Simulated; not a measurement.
# O on a MoS₂(101) slab cut from the R-3m phase: a line through an energy map, part 3 of 4

Aim: follow the energy of O on a MoS₂(101) slab cut from the R-3m phase (6 atoms of substrate and one adsorbate in a 1 × 1 cell) along one coordinate, height of O7 above the plane of S6, with the other held at position of O7 along the diagonal of the surface cell, from above S6 = 5.23 Å.

DFT PBE, scalar-relativistic, plane waves, PAW. The steps go on from the part before.

**6. The run at (5.23 Å, 2.27 Å)**

The COD entry's cell or inner coordinates are ideal or old and differ from later refinements, so a difference from it is no clean test against experiment.

File input.yaml:

```yaml
crystal:
  lattice:
    - [3.1925845544, 0.0, 0.0]
    - [-1.5962922772, 6.7935280079, 0.0]
    - [0.0, 0.0, 21.7642745314]
  atoms:
    - { symbol: S, position: [0.902891696, 0.805783392, 0.1837874262] }
    - { symbol: Mo, position: [0.5276060385, 0.055212077, 0.2158673382] }
    - { symbol: S, position: [0.1523203809, 0.3046407619, 0.2479472502] }
    - { symbol: S, position: [0.4266283358, 0.8528921034, 0.3049888882] }
    - { symbol: Mo, position: [0.0514810311, 0.1025175806, 0.3307824578] }
    - { symbol: S, position: [0.6065987334, 0.2130360192, 0.4026908647] }
    - { symbol: O, position: [1.3565987334, 0.9630360192, 0.5069902291], spin: 2.0 }
basis:
  ecutwfc: 420
kpoints:
  mp_grid: { grid: [9, 4, 1] }
hamiltonian:
  xc: pbe
  pseudopotentials: { kind: paw, paw: { folder: soft_1 } }
scf:
  occupations: { method: gaussian, width: 0.1 }
output:
  forces: true
  eigenvalues: true
  populations: true
magnetization:
  spin_polarized: true
efield:
  axis: 3
  dipole_correction: true
  ramp_width: 0.04
```

Command:

```
$ dft run input.yaml --threads 1 --pin off --max-ram 3072MiB --backend cpu --events-out ev --progress --plain --runs-dir out
```

The log of the run:

```text
[... 51 lines left out ...]
SCF 1 converged in 20 iterations: F = -14084.697513 eV  dr2 = 1.60e-8
SCF converged after 20 iterations
Magnetization: 2.1314 μB (30.0657 up, 27.9343 down)
Absolute magnetization: 2.1630 μB (∫|ρ↑−ρ↓|, with the PAW one-centre terms)
Spin contamination: 0.0704 ħ² per cell (⟨S²⟩ above its minimum at these occupations)
Per-site moments (μB) at R_I (Å): [(0.0175504453156505, 1.0025497898903242), (0.029139332815558996, 0.9806281539282136), (0.002776769929723984, 0.9348151719948322), (0.014918263830478676, 0.9806281539282136), (0.03884881052857096, 0.9348151719948322), (0.06184670410761608, 0.9726392265169258), (1.812511209679379, 1.1809797009736092)]
Free energy (F): -14084.697513 eV
Harris-Foulkes:  -14084.697513 eV  (|F-HF|=1.95e-8)
Internal energy: -14084.671450 eV  (E = F + TS)
E sigma→0 (E₀):  -14084.684481 eV
Entropy (-TS):   -0.026063 eV (-3.723 meV/atom)
Fermi energy:    -2.176241 eV
Dipole field:    D = -0.092503 V/Å  (p = -0.241311 e·Å, saw-weighted, corrected)
Work function:   Φ+ = 7.1566 eV   Φ− = 5.1434 eV
Levels:          The Fermi level and band energies are counted from a zero that moves with the ramp; work functions are not
--- Per-component energies (eV) ---
  E_band       = -1016.742247
  E_kinetic    = 1418.569023
  E_local      = -28804.455674  (includes V_loc(G=0)·N_el)
  E_nonlocal   = 489.386093
  E_hartree    = 13566.848364
  E_xc         = -771.215701
  E_vxc        = -849.863297  (∫ρ·V_xc dr)
  E_paw        = -9018.790253  (= ΣΔE_a)
  E_vpaw       = -399.061811  (= ΣTr[D̂ρ^β])
  E_aug_tail   = 0.000794  (compensation charges beyond the density's cutoff)
  E_efield     = 0.011161  (sawtooth field / dipole correction)
  E_vefield    = -5.012901  (∫n·V_field dr)
  E_ewald      = 9034.974741
  E_smearing   = -0.026063  (= −TS)
  E_closure    = 0.000000  (closes the sum)
  Σ components = -14084.697513   (vs F -14084.697513, Δ=0.00e0)
--- Forces (eV/Å), atoms counted from 1 ---
  atom   1  S      0.00013838     1.26212826    -0.47466443
  atom   2  Mo     0.00759875    -1.92445365     1.24348785
  atom   3  S     -0.00123535     0.61562397    -0.73947861
  atom   4  S      0.00094125     0.04252736    -0.06819916
  atom   5  Mo    -0.00663334    -0.05050174     0.14306692
  atom   6  S     -0.04249118    -0.10923765     0.18993407
  atom   7  O      0.04167715     0.16388935    -0.29412642
  max |Σ_I F_I| component: 2.41e-5 eV/Å
--- Band table (eV; the first three rows and the last of 38) ---
  k-point 0 ↑: bands = ["-63.4932", "-63.3432", "-37.7213", "-37.5577", "-37.5478", "-37.4462", "-37.3933", "-37.3235", "-19.9914", "-15.9873", "-15.3718", "-14.4761", "-14.1096", "-7.5505", "-7.4619", "-6.6897", "-6.1039", "-5.8019", "-5.5457", "-5.4262", "-5.4094", "-4.8701", "-4.7171", "-3.7980", "-3.6677", "-3.5213", "-3.3571", "-3.3201", "-2.7501", "-2.3059", "-2.2209", "-1.8982", "-0.8895", "-0.1130", "0.2465", "1.1954", "1.5048"]
  k-point 1 ↑: bands = ["-63.4932", "-63.3432", "-37.7213", "-37.5577", "-37.5478", "-37.4462", "-37.3933", "-37.3235", "-19.9914", "-15.9549", "-15.3978", "-14.4860", "-14.1209", "-7.5237", "-7.3742", "-6.6773", "-6.1595", "-5.7833", "-5.5441", "-5.4266", "-5.4056", "-4.9908", "-4.6690", "-3.9905", "-3.6683", "-3.5340", "-3.3569", "-3.2014", "-2.7689", "-2.2993", "-2.1131", "-1.9098", "-0.8977", "-0.1850", "0.2420", "1.2002", "1.5402"]
  k-point 2 ↑: bands = ["-63.4932", "-63.3432", "-37.7213", "-37.5577", "-37.5478", "-37.4462", "-37.3933", "-37.3235", "-19.9914", "-15.9182", "-15.4286", "-14.4956", "-14.1321", "-7.5459", "-7.1952", "-6.6863", "-6.2303", "-5.7715", "-5.5425", "-5.4292", "-5.4005", "-5.1078", "-4.6305", "-4.1105", "-3.6684", "-3.5490", "-3.3569", "-3.1393", "-2.7879", "-2.2905", "-2.0095", "-1.9206", "-0.9003", "-0.2767", "0.2375", "1.2405", "1.5710"]
  k-point 18 ↓: bands = ["-63.4486", "-63.2930", "-37.8083", "-37.6531", "-37.4792", "-37.4394", "-37.4059", "-37.3694", "-16.5685", "-14.9435", "-14.8101", "-13.7661", "-13.7189", "-7.8066", "-7.6602", "-6.5569", "-6.3950", "-5.9201", "-5.7962", "-5.7581", "-5.3885", "-4.7697", "-4.5631", "-4.2878", "-3.7341", "-2.7455", "-2.6409", "-2.1883", "-1.6877", "-1.3674", "-0.8907", "-0.6664", "-0.2960", "-0.0127", "0.1917", "0.3893", "2.4347"]
--- Löwdin populations: 7 sites ---
  site symbol       q [e]    m [muB]
     0      S      6.2043     0.0292
     1     Mo     13.6105     0.0403
     2      S      6.0423     0.0046
     3      S      5.9646     0.0258
     4     Mo     13.5784     0.0606
     5      S      6.0987     0.0824
     6      O      6.0934     1.8854
  spilling = 0.007030 (of n_electrons = 58.000000)
```

Run time: 71 s. Hardware: 1 thread of Intel Xeon 6975P-C (Granite Rapids), shared host; peak memory 0.9 GiB.

Read from this run: work function 7.16 eV (top face), 5.14 eV (bottom face); dipole along +c -0.241 e·Å per cell.

**7. The run at (5.23 Å, 2.77 Å)**

input.yaml, as its differences from that of step 6:

```diff
@@ -12,3 +12,3 @@
     - { symbol: S, position: [0.6065987334, 0.2130360192, 0.4026908647] }
-    - { symbol: O, position: [1.3565987334, 0.9630360192, 0.5069902291], spin: 2.0 }
+    - { symbol: O, position: [1.3565987334, 0.9630360192, 0.5299636574], spin: 2.0 }
 basis:
```

Command:

```
$ dft run input.yaml --threads 1 --pin off --max-ram 3072MiB --backend cpu --events-out ev --progress --plain --runs-dir out
```

The log of the run:

```text
[... 54 lines left out ...]
SCF 1 converged in 23 iterations: F = -14084.596744 eV  dr2 = 9.73e-9
SCF converged after 23 iterations
Magnetization: 2.0164 μB (30.0082 up, 27.9918 down)
Absolute magnetization: 2.0420 μB (∫|ρ↑−ρ↓|, with the PAW one-centre terms)
Spin contamination: 0.0976 ħ² per cell (⟨S²⟩ above its minimum at these occupations)
Per-site moments (μB) at R_I (Å): [(0.008184059912803186, 1.0025497898903242), (0.009031501076973963, 0.9806281539282136), (0.001893624120464437, 0.9348151719948322), (0.005874845888375306, 0.9806281539282136), (0.008487586132610109, 0.9348151719948322), (0.0255778306897229, 0.9726392265169258), (1.8901321401573152, 1.3169411286900001)]
Free energy (F): -14084.596744 eV
Harris-Foulkes:  -14084.596744 eV  (|F-HF|=1.16e-8)
Internal energy: -14084.570687 eV  (E = F + TS)
E sigma→0 (E₀):  -14084.583716 eV
Entropy (-TS):   -0.026057 eV (-3.722 meV/atom)
Fermi energy:    -2.144258 eV
Dipole field:    D = -0.086632 V/Å  (p = -0.225995 e·Å, saw-weighted, corrected)
Work function:   Φ+ = 7.0322 eV   Φ− = 5.1467 eV
Levels:          The Fermi level and band energies are counted from a zero that moves with the ramp; work functions are not
--- Per-component energies (eV) ---
  E_band       = -1014.748129
  E_kinetic    = 1418.515636
  E_local      = -28117.461927  (includes V_loc(G=0)·N_el)
  E_nonlocal   = 489.462449
  E_hartree    = 13224.683178
  E_xc         = -771.184562
  E_vxc        = -849.796073  (∫ρ·V_xc dr)
  E_paw        = -9018.856169  (= ΣΔE_a)
  E_vpaw       = -399.140339  (= ΣTr[D̂ρ^β])
  E_aug_tail   = 0.000794  (compensation charges beyond the density's cutoff)
  E_efield     = 0.009789  (sawtooth field / dipole correction)
  E_vefield    = -5.692337  (∫n·V_field dr)
  E_ewald      = 8690.260124
  E_smearing   = -0.026057  (= −TS)
  E_closure    = -0.000000  (closes the sum)
  Σ components = -14084.596744   (vs F -14084.596744, Δ=0.00e0)
--- Forces (eV/Å), atoms counted from 1 ---
  atom   1  S     -0.00017920     1.25995427    -0.46497387
  atom   2  Mo     0.00212589    -1.86187741     1.21175761
  atom   3  S     -0.00041400     0.58598715    -0.74636875
  atom   4  S     -0.00003708     0.01354109    -0.01757484
  atom   5  Mo    -0.00077792     0.00470564     0.10136923
  atom   6  S     -0.01390016    -0.06621311     0.04906537
  atom   7  O      0.01317865     0.06388960    -0.13326589
  max |Σ_I F_I| component: 1.28e-5 eV/Å
--- Band table (eV; the first three rows and the last of 38) ---
  k-point 0 ↑: bands = ["-63.4394", "-63.2742", "-37.6535", "-37.5102", "-37.4959", "-37.3777", "-37.3229", "-37.2518", "-20.1863", "-15.9303", "-15.3168", "-14.3902", "-14.0253", "-7.4991", "-7.3874", "-6.6188", "-6.0511", "-5.8850", "-5.5699", "-5.4871", "-5.3489", "-4.8986", "-4.7186", "-3.8434", "-3.7297", "-3.4701", "-3.2851", "-3.2742", "-2.6892", "-2.2253", "-2.1600", "-1.8453", "-0.8402", "-0.0598", "0.3137", "1.2460", "1.5543"]
  k-point 1 ↑: bands = ["-63.4394", "-63.2742", "-37.6535", "-37.5102", "-37.4959", "-37.3777", "-37.3229", "-37.2518", "-20.1863", "-15.8974", "-15.3436", "-14.4018", "-14.0347", "-7.4591", "-7.3111", "-6.6060", "-6.1053", "-5.8807", "-5.5698", "-5.4846", "-5.3436", "-4.9847", "-4.6812", "-4.0332", "-3.7424", "-3.4868", "-3.2851", "-3.1552", "-2.7083", "-2.2243", "-2.0515", "-1.8565", "-0.8479", "-0.1340", "0.3092", "1.2537", "1.5929"]
  k-point 2 ↑: bands = ["-63.4394", "-63.2742", "-37.6535", "-37.5102", "-37.4959", "-37.3777", "-37.3229", "-37.2518", "-20.1862", "-15.8599", "-15.3756", "-14.4129", "-14.0439", "-7.4778", "-7.1313", "-6.6174", "-6.1776", "-5.8797", "-5.5697", "-5.4822", "-5.3381", "-5.0794", "-4.6482", "-4.1563", "-3.7447", "-3.5071", "-3.2852", "-3.0913", "-2.7276", "-2.2171", "-1.9505", "-1.8671", "-0.8495", "-0.2278", "0.3046", "1.2965", "1.6276"]
  k-point 18 ↓: bands = ["-63.4118", "-63.2513", "-37.7717", "-37.6125", "-37.4461", "-37.3979", "-37.3652", "-37.3309", "-16.6315", "-14.9031", "-14.7576", "-13.7312", "-13.6441", "-7.7657", "-7.6142", "-6.5041", "-6.3534", "-5.8740", "-5.7539", "-5.6949", "-5.3383", "-4.7339", "-4.4843", "-4.2349", "-3.6683", "-2.8557", "-2.4800", "-2.1577", "-1.8080", "-1.4957", "-0.8875", "-0.6424", "-0.2660", "0.0073", "0.2209", "0.4102", "2.4700"]
--- Löwdin populations: 7 sites ---
  site symbol       q [e]    m [muB]
     0      S      6.2032     0.0132
     1     Mo     13.6117     0.0123
     2      S      6.0416     0.0033
     3      S      5.9698     0.0096
     4     Mo     13.5754     0.0127
     5      S      6.1365     0.0307
     6      O      6.0563     1.9345
  spilling = 0.006992 (of n_electrons = 58.000000)
```

Wall time 80 s (1 thread of Intel Xeon 6975P-C (Granite Rapids), shared host); peak memory 0.9 GiB.

This gives work function 7.03 eV (top face), 5.15 eV (bottom face); dipole along +c -0.226 e·Å per cell.

(Continued in part 4 of 4.)
